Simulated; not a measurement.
# C2H2BF5O: a short trajectory

Aim: follow C2H2BF5O for 50 steps with a Langevin thermostat (500 K) and see how far bonds stretch and how energy moves between motion and potential.

The runs use an electronic-structure code, Gaussian basis; PBE/6-31G* with D3(BJ) with three-body dispersion.

### 1 The geometry

The geometry comes from an earlier relaxation with PBE0-D4 in a triple-zeta def2 set; it is a stationary point, not always the lowest conformer.

SMILES `FB(F)OCC(F)(F)F`, 11 atoms, charge 0, spin multiplicity 1.

Atoms are counted from 1 here; the program's logs count them from 0.

Bond lengths: F1–B2 1.315 Å, B2–F3 1.324 Å, B2–O4 1.348 Å, O4–C5 1.402 Å, C5–C6 1.515 Å, C5–H10 1.091 Å, C5–H11 1.092 Å, C6–F7 1.332 Å, C6–F8 1.337 Å, C6–F9 1.337 Å. Angles: F1–B2–F3 118.9°, F1–B2–O4 118.8°, F3–B2–O4 122.3°, B2–O4–C5 121.9°, O4–C5–C6 110.0°, O4–C5–H10 108.8°, O4–C5–H11 112.5°, C6–C5–H10 108.0°, C6–C5–H11 107.8°, H10–C5–H11 109.5°, C5–C6–F7 112.1°, C5–C6–F8 109.5°, C5–C6–F9 111.3°, F7–C6–F8 108.1°, F7–C6–F9 107.6°, F8–C6–F9 108.1°.

### 2 Dynamics

in.yaml

```yaml
crystal:
  periodic: [false, false, false]
  atoms:
    - {symbol: F, position_ang: [-2.020437, -1.573031, -1.739644]}
    - {symbol: B, position_ang: [-1.414782, -0.546817, -1.184308]}
    - {symbol: F, position_ang: [-2.114474, 0.547826, -0.931068]}
    - {symbol: O, position_ang: [-0.096890, -0.638687, -0.915646]}
    - {symbol: C, position_ang: [0.603674, 0.393814, -0.275517]}
    - {symbol: C, position_ang: [0.812182, 0.051050, 1.185555]}
    - {symbol: F, position_ang: [1.519451, -1.066501, 1.342373]}
    - {symbol: F, position_ang: [1.470218, 1.046689, 1.787789]}
    - {symbol: F, position_ang: [-0.354433, -0.115887, 1.816400]}
    - {symbol: H, position_ang: [1.584532, 0.495057, -0.742117]}
    - {symbol: H, position_ang: [0.076356, 1.349386, -0.323216]}
basis:
  gaussian: {orbitals: "6-31G*"}
hamiltonian: {xc: {name: PBE}, dispersion: d3bjatm}
md: {timestep: 1 fs, n_steps: 50, ensemble: nvt_langevin, temperature: 500, initial_velocities: maxwell_boltzmann, friction: 0.01, seed: 310}
```

On the command line:

```console
$ dft run in.yaml --threads 4 --pin off --events-out ev --progress --plain --max-ram 11315MiB
```

The program printed, shortened:

```text
Functional definition: PBE
  name "PBE"
  cite "Perdew, Burke & Ernzerhof, Phys. Rev. Lett. 77, 3865 (1996) doi:10.1103/PhysRevLett.77.3865"
  parent pbe
[...]
1326 factors; their error is unknown
[...]
mean field -18399.92260949 eV, -676.1846839831 hartree, gradient 1.4e-5 eV, S^2 0.000000; 0 other end points of the search recorded, 0 dependent functions left out
[...]
reference -18399.92262876 eV, -676.1846846915 hartree; 36, 36 occupied and 103, 103 virtual orbitals, 1326 factors
md step     0: t =     0.00 fs  T =   454.5 K  F+E_penalty+E_count = -18400.12146093 eV  E_kin = 0.646300 eV  (30 SCF iters)
[...]
md step    12: t =    12.00 fs  T =   379.3 K  F+E_penalty+E_count = -18399.84033654 eV  E_kin = 0.539378 eV  (30 SCF iters, 3 dispersion substeps)
[...]
md step    24: t =    24.00 fs  T =   329.0 K  F+E_penalty+E_count = -18399.73286543 eV  E_kin = 0.467817 eV  (31 SCF iters, 3 dispersion substeps)
[...]
md step    36: t =    36.00 fs  T =   576.8 K  F+E_penalty+E_count = -18400.08792081 eV  E_kin = 0.820197 eV  (31 SCF iters, 3 dispersion substeps)
[...]
md step    48: t =    48.00 fs  T =   293.4 K  F+E_penalty+E_count = -18399.81756927 eV  E_kin = 0.417165 eV  (32 SCF iters, 3 dispersion substeps)
[...]
md step    49: t =    49.00 fs  T =   291.3 K  F+E_penalty+E_count = -18399.78486699 eV  E_kin = 0.414202 eV  (32 SCF iters, 3 dispersion substeps)
[...]
md step    50: t =    50.00 fs  T =   282.6 K  F+E_penalty+E_count = -18399.76320924 eV  E_kin = 0.401758 eV  (31 SCF iters, 3 dispersion substeps)
Total energy: -18399.76322880 eV, -676.1788268510 hartree
Atom 0 at    -2.104035    -1.513490    -1.673781 Å, force     0.509977    -0.970258    -0.249589 eV/Å
Atom 1 at    -1.343095    -0.563325    -1.147041 Å, force     0.232879    -0.246601    -0.263874 eV/Å
Atom 2 at    -2.029387     0.508814    -0.851289 Å, force    -0.305163     1.766865     0.737948 eV/Å
Atom 3 at     0.011980    -0.675819    -1.016030 Å, force     0.537014     0.140558     0.315929 eV/Å
Atom 4 at     0.860596     0.257330    -0.293819 Å, force    -0.125819     1.420238    -2.735755 eV/Å
Atom 5 at     0.840046    -0.021532     1.156979 Å, force     1.816581     0.838414     0.631498 eV/Å
Atom 6 at     1.358946    -1.234270     1.462594 Å, force     0.166315     0.131999     0.037633 eV/Å
Atom 7 at     1.585389     0.990442     1.744869 Å, force     0.427302    -0.596590    -0.024643 eV/Å
Atom 8 at    -0.338412     0.075108     1.697856 Å, force    -2.390915    -0.245222     0.720580 eV/Å
Atom 9 at     1.913452     0.149886    -0.684891 Å, force    -0.777288    -0.263616     0.305540 eV/Å
Atom 10 at     0.620000     1.394709    -0.507506 Å, force    -0.090884    -1.975787     0.524732 eV/Å
Dipole moment:     0.267902     0.233161    -0.108470 e Å
```

It took 91 s on 4 threads of Arm Neoverse V1, shared host; peak memory 0.7 GiB.

### 3 Frames and traces

Every 4 steps, with energies from the start:

```
time (fs)  T (K)  potential (meV)  C6–F9 (Å)
      0.0    455              0.0      1.337
      4.0    408            177.5      1.336
      8.0    344            335.9      1.339
     12.0    379            281.1      1.348
     16.0    272            427.5      1.376
     20.0    230            457.0      1.403
     24.0    329            388.6      1.423
     28.0    311            492.2      1.453
     32.0    432            210.2      1.451
     36.0    577             33.5      1.415
     40.0    375            208.5      1.349
     44.0    305            312.0      1.291
     48.0    293            303.9      1.282
```

Positions (Å) and forces (eV/Å) at 50.0 fs:

```xyz
11

F    -2.104   -1.513   -1.674    0.510   -0.970   -0.250
B    -1.343   -0.563   -1.147    0.233   -0.247   -0.264
F    -2.029    0.509   -0.851   -0.305    1.767    0.738
O     0.012   -0.676   -1.016    0.537    0.141    0.316
C     0.861    0.257   -0.294   -0.126    1.420   -2.736
C     0.840   -0.022    1.157    1.817    0.838    0.631
F     1.359   -1.234    1.463    0.166    0.132    0.038
F     1.585    0.990    1.745    0.427   -0.597   -0.025
F    -0.338    0.075    1.698   -2.391   -0.245    0.721
H     1.913    0.150   -0.685   -0.777   -0.264    0.306
H     0.620    1.395   -0.508   -0.091   -1.976    0.525
```

### 4 Results

```
                         quantity                          value
                           length             50 steps of 1.0 fs
temperature, first and last frame                     455, 283 K
         temperature, second half  mean 373 K, from 255 to 577 K
           swing of the potential                        512 meV
                   range of C6–F9               1.277 to 1.457 Å
```

In words: The temperature starts at 455 K and ranges from 185 to 577 K; in so small a system it swings widely. C6–F9 swings most, by 0.18 Å; no bond breaks. A run of 50 fs gives no averages.
